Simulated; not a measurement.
# TiPd: which structure is lowest

Aim: relax 2 candidate structures of TiPd by the same steps and rank them by energy.

Computed with an electronic-structure code (DFT PBE, scalar-relativistic, plane waves, PAW, unless a step's input says otherwise).

1 further run of the same task is left out (it didn't finish).

### Step 1. The starting structure

It takes space group Pm-3m (No. 221, cubic). The conventional cell has a = 3.180 Å, b = 3.180 Å, c = 3.180 Å, α = 90.00°, β = 90.00°, γ = 90.00°. Around Ti (site symmetry m-3m) lie 8 Pd at 2.75 Å. Pd (site symmetry m-3m) has 8 Ti at 2.75 Å as nearest neighbours.

Coordinates:

```xyz
2
Lattice="3.1800 0.0000 0.0000 0.0000 3.1800 0.0000 0.0000 0.0000 3.1800" Properties=species:S:1:pos:R:3 pbc="T T T"
Ti    1.5900    1.5900    1.5900
Pd    0.0000    0.0000    0.0000
```

This is candidate A: structure reported for this formula (Pm-3m, No. 221).

### Step 2. A first look at the start (candidate A)

The input, input.yaml:

```yaml
crystal:
  lattice:
    - [3.18, 0.0, 0.0]
    - [0.0, 3.18, 0.0]
    - [0.0, 0.0, 3.18]
  atoms:
    - { symbol: Ti, position: [0.5, 0.5, 0.5] }
    - { symbol: Pd, position: [0.0, 0.0, 0.0] }
basis:
  ecutwfc: 420
kpoints:
  mp_grid: { grid: [6, 6, 6] }
hamiltonian:
  xc: pbe
scf:
  occupations: { method: gaussian, width: 0.1 }
  lower_state_search: "off"
output:
  forces: true
  stress: true
  eigenvalues: true
```

Started as:

```console
> dft run input.yaml --threads 1 --pin off --max-ram 2560MiB --backend cpu --events-out ev --progress --plain --runs-dir out
```

The program printed (excerpt; [...] marks lines left out):

```text
[...]
SCF converged after 6 iterations
Free energy (F): -9473.456607 eV
[...]
E sigma→0 (E₀):  -9473.445226 eV
Entropy (-TS):   -0.022762 eV (-11.381 meV/atom)
Fermi energy:    17.028697 eV
[...]
--- Forces (eV/Å), atoms counted from 1 ---
  atom   1  Ti     0.00000000    -0.00000000    -0.00000000
  atom   2  Pd    -0.00000000     0.00000000     0.00000000
[...]
--- Stress (GPa, compression-positive) ---
       -0.907380       0.000000       0.000000
        0.000000      -0.907380       0.000000
        0.000000       0.000000      -0.907380
  P = ⅓ Tr σ = -0.9074 GPa (-9.074 kbar)
--- Band table (eV; the first three rows and the last of 20) ---
  k-point 0: bands = ["-68.1776", "-40.5159", "-33.8735", "-33.8735", "-33.8735", "-16.6790", "-16.6790", "-16.6790", "9.6622", "11.8496", "11.8496", "13.9309", "13.9309", "13.9309", "17.4173", "17.4173", "19.0911", "19.0911", "19.0911"]
[...]
```

Run time: 0.98 s. Hardware: 1 thread of Arm Neoverse V1, shared host; peak memory 0.28 GiB.

The probe gives pressure -0.9 GPa, largest force 0.00 eV/Å, gap on this mesh none (metal). By this gap the next run takes a mesh of 18×18×18.

### Step 3. Relaxing cell and atoms (candidate A)

Edit input.yaml of step 2 so:

```diff
@@ -11,3 +11,3 @@
 kpoints:
-  mp_grid: { grid: [6, 6, 6] }
+  mp_grid: { grid: [18, 18, 18] }
 hamiltonian:
@@ -16,3 +16,2 @@
   occupations: { method: gaussian, width: 0.1 }
-  lower_state_search: "off"
 output:
@@ -21 +20,6 @@
   eigenvalues: true
+relax:
+  adjacent_minimum: "off"
+  f_tol: 0.01
+  max_steps: 80
+  cell: { stress_tol: 0.05 }
```

Started as:

```console
> dft run input.yaml --threads 1 --pin off --max-ram 2560MiB --backend cpu --events-out ev --progress --plain --runs-dir out
```

The program printed (excerpt; [...] marks lines left out):

```text
Warning: RAYON_NUM_THREADS=1 ignored (pool sized by the plan → 1); use --threads N
[...]
Pseudopotentials: kind: paw
Pseudopotential: Ti, paw, valence charge 12, recommended cutoff 420 eV (normal), Ti.paw
Pseudopotential: Pd, paw, valence charge 18, recommended cutoff 420 eV (normal), Pd.paw
Functional definition: PBE
[...]
Crystal: 2 atoms, lattice volume = 32.157 Å³
Basis set: ecut = 420 eV, 619 PW (Γ), exchange–correlation on 48×48×48 points (8 copies of the dense FFT grid, shifted against one another)
Bands: 19, of which v1, the nominal top of the filled ones, is band 15 counted from 1 (14 counted from 0)
Symmetry: 48 space group operations
Space group: Pm-3m (ITA 221), of the structure as read, at distance tolerance 3.2e-5 Å
k-points: 220 of 5832
[...]
SCF iter   1: F=—  HF=-9473.457297 eV  |F-HF|=—  |Δ(HF+E_count)|=         —  Δρ=1.29e-3  dr2=5.60e-4  ethr=1.77e-3  ⟨swp⟩=4.9  Hψ=16943  notcnv=0
[...]
       -0.002509      -0.000000      -0.000000
       -0.000000      -0.002509      -0.000000
       -0.000000      -0.000000      -0.002509
  P = ⅓ Tr σ = -0.0025 GPa (-0.025 kbar)
--- Band table (eV; the first three rows and the last of 220) ---
  k-point 0: bands = ["-68.0787", "-40.4911", "-33.7752", "-33.7752", "-33.7752", "-16.6506", "-16.6506", "-16.6506", "9.7247", "11.9196", "11.9196", "14.0178", "14.0178", "14.0178", "17.4746", "17.4746", "19.1398", "19.1398", "19.1398"]
[...]
--- Relaxed structure (3 steps of the walk, 2 accepted, 1 SCFs on fresh bases) ---
  F+E_penalty+E_count = -9473.45834298 eV   max|allowed force component| = 2.892e-30 eV/Å   (the final SCF, on the basis selected at the relaxed cell)
  cell:  # Å, volume = 32.0330 Å³
    - [3.1758918408195957, 4.81482486096809e-35, 0.0]
    - [-8.024708101613482e-36, 3.1758918408195957, -4.012354050806741e-36]
    - [0.0, -4.012354050806741e-36, 3.1758918408195957]
  atoms:
    - { symbol: Ti, position: [0.5, 0.5, 0.5] }
    - { symbol: Pd, position: [-3.729543377436824e-48, 2.8688795211052493e-49, 2.8688795211052493e-49] }
```

Run time: 32 s. Hardware: 1 thread of Arm Neoverse V1, shared host; peak memory 0.41 GiB.

Step by step:

```csv
step,energy from step 1 (eV/cell),largest force component (eV/Å),pressure (GPa),volume (Å³)
1,0.0000,0.0000,-0.59,32.16
2,-0.0001,0.0000,0.60,31.91
3,-0.0003,0.0000,0.00,32.03
4,-0.0002,0.0000,0.00,32.03
```

Step 1 is the start. Step 4 repeats the geometry before it on a plane-wave basis chosen anew for that cell, so its energy need not be comparable with the rows above. Step 2 was tried and not accepted.

|  | before | after | change |
| --- | --- | --- | --- |
| a (Å) | 3.180 | 3.176 | -0.1 % |
| b (Å) | 3.180 | 3.176 | -0.1 % |
| c (Å) | 3.180 | 3.176 | -0.1 % |
| volume (Å³/atom) | 16.08 | 16.02 | -0.4 % |
| shortest distance (Å) | 2.754 | 2.750 | -0.1 % |
| space group (0.01 Å) | Pm-3m | Pm-3m | same |

Forces and stress were held to the start's 48 operations: a distortion of lower symmetry was not tested.

### Step 4. Candidate B: structure listed in a database for this formula (Pmma, No. 51)

It takes space group Pmma (No. 51, orthorhombic). Conventional cell: a = 4.570 Å, b = 2.775 Å, c = 4.876 Å, α = 90.00°, β = 90.00°, γ = 90.00°. Ti (site symmetry mm2) is surrounded by 8 Pd at 2.73 to 2.87 Å and 4 Ti at 2.78 to 3.02 Å. Pd (site symmetry mm2) has 8 Ti at 2.73 to 2.87 Å and 4 Pd at 2.78 to 2.92 Å as nearest neighbours.

```
Ti Pd
1.0
     4.57045    0.00000    0.00000
     0.00000    2.77509    0.00000
     0.00000    0.00000    4.87578
Ti Pd
2 2
Direct
  0.25000 0.00000 0.70248
  0.75000 0.00000 0.29752
  0.25000 0.50000 0.18660
  0.75000 0.50000 0.81340
```

### Step 5. Quick check of gap, pressure and forces (candidate B)

The input, input.yaml:

```yaml
crystal:
  lattice:
    - [4.57045186, 0.0, 0.0]
    - [0.0, 2.77508999, 0.0]
    - [0.0, 0.0, 4.8757813]
  atoms:
    - { symbol: Ti, position: [0.25, 0.0, 0.70247786] }
    - { symbol: Ti, position: [0.75, 0.0, 0.29752214] }
    - { symbol: Pd, position: [0.25, 0.5, 0.18660448] }
    - { symbol: Pd, position: [0.75, 0.5, 0.81339552] }
basis:
  ecutwfc: 420
kpoints:
  mp_grid: { grid: [4, 6, 4] }
hamiltonian:
  xc: pbe
scf:
  occupations: { method: gaussian, width: 0.1 }
  lower_state_search: "off"
output:
  forces: true
  stress: true
  eigenvalues: true
```

Started as:

```console
> dft run input.yaml --threads 1 --pin off --max-ram 2560MiB --backend cpu --events-out ev --progress --plain --runs-dir out
```

The program printed (excerpt; [...] marks lines left out):

```text
Warning: RAYON_NUM_THREADS=1 ignored (pool sized by the plan → 1); use --threads N
[...]
[... 4 set-up lines as earlier in the session ...]
[...]
Crystal: 4 atoms, lattice volume = 61.842 Å³
Basis set: ecut = 420 eV, 1203 PW (Γ), exchange–correlation on 64×40×72 points (8 copies of the dense FFT grid, shifted against one another)
Bands: 36, of which v1, the nominal top of the filled ones, is band 30 counted from 1 (29 counted from 0)
Symmetry: 8 space group operations
Space group: Pmma (ITA 51), of the structure as read, at distance tolerance 4.0e-5 Å
k-points: 36 of 96
[...]
SCF iter   1: F=—  HF=-18947.135409 eV  |F-HF|=—  |Δ(HF+E_count)|=         —  Δρ=5.41e-3  dr2=1.19e-2  ethr=1.77e-3  ⟨swp⟩=4.0  Hψ=4187  notcnv=0
[...]
SCF iter   7: F=-18947.135353 eV  HF=-18947.135353 eV  |F-HF|=2.79e-9  |Δ(HF+E_count)|=   1.14e-8  Δρ=6.11e-6  dr2=1.55e-8  ethr=1.67e-10  ⟨swp⟩=4.5  Hψ=3843  notcnv=0
[...]
SCF converged after 7 iterations
Free energy (F): -18947.135353 eV
[...]
E sigma→0 (E₀):  -18947.121448 eV
Entropy (-TS):   -0.027811 eV (-6.953 meV/atom)
Fermi energy:    17.600178 eV
[...]
--- Forces (eV/Å), atoms counted from 1 ---
  atom   1  Ti    -0.00000000    -0.00000000    -0.05200264
  atom   2  Ti     0.00000000     0.00000000     0.05200264
  atom   3  Pd     0.00000000    -0.00000000     0.00366193
  atom   4  Pd    -0.00000000     0.00000000    -0.00366193
[...]
--- Stress (GPa, compression-positive) ---
        2.375902       0.000000       0.000000
        0.000000       4.563661      -0.000000
        0.000000      -0.000000       2.864615
  P = ⅓ Tr σ = 3.2681 GPa (32.681 kbar)
--- Band table (eV; the first three rows and the last of 36) ---
[...]
```

Wall time 4 s (1 thread of Arm Neoverse V1, shared host); peak memory 0.35 GiB.

Read-out: pressure 3.3 GPa, largest force 0.05 eV/Å, gap on this mesh none (metal). By this gap the next run takes a mesh of 10×16×10.

(Continued in part 2 of 2.)
